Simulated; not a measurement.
The system is LiRh.

```
Rh Li
1.0
     2.65230    0.00000    0.00000
    -1.32615    2.29696    0.00000
     0.00000    0.00000    4.32660
Rh Li
1 1
Direct
  0.66667 0.33333 0.00000
  0.00000 0.00000 0.50000
```

The cell comes from a database or a generator and needn't be the stable form of this composition.

- Program: an electronic-structure code
- Task: relaxation of cell and atoms
- Functional: BLYP
- Dispersion: D3(BJ)
- Potentials or basis: built-in PAW
- Cutoff: 420 eV (not typed: the program's choice for these potentials)
- k mesh: 11 × 11 × 6
- Occupations: fermi-dirac, width 0.05 eV
- Spin: no spin polarisation

At the start: volume 13.18 Å³/atom.

**Question.** Where does the relaxation end?

**Answer.** It ends after 5 steps and the volume is 12.31 Å³/atom (-6.6 %); space group P-6m2 (No. 187, to 0.05 Å).

The path:
```
step  energy change (eV)  largest force (eV/Å)  volume (Å³)
   1              0.0000                0.0000        26.36
   2             -0.0518                0.0000        24.65
   3             -0.0523                0.0000        24.64
   4             -0.0523                0.0000        24.63
   5             -0.0519                0.0000        24.63
```

Final structure:
```xyz
2
Lattice="2.6366 0.0000 0.0000 -1.3183 2.2833 0.0000 0.0000 0.0000 4.0913" Properties=species:S:1:pos:R:3 pbc="T T T"
Rh    1.3183    0.7611    0.0000
Li    0.0000    0.0000    2.0456
```

Caveat: the plane-wave basis is chosen anew once the cell has moved, so the energies of steps on either side of that aren't comparable; pairwise dispersion overbinds metals, which lowers pressure and volume; the PAW data sets come from PBE, with cores solved anew for the run's functional, which leaves a small shift of forces and pressure.

Timing: the BLYP+D3(BJ) cell relaxation behind this (2 atoms in its input) needed 11 s on 2 threads of Intel Xeon at 2.5 GHz (Skylake/Cascade Lake), with a peak memory of 0.35 GiB. Launch command: `dft run input.yaml --threads 2 --pin off --max-ram 5632MiB --backend cpu --events-out ev --progress --plain --runs-dir out`. The host was shared, so the time is rough. The program was a development build.
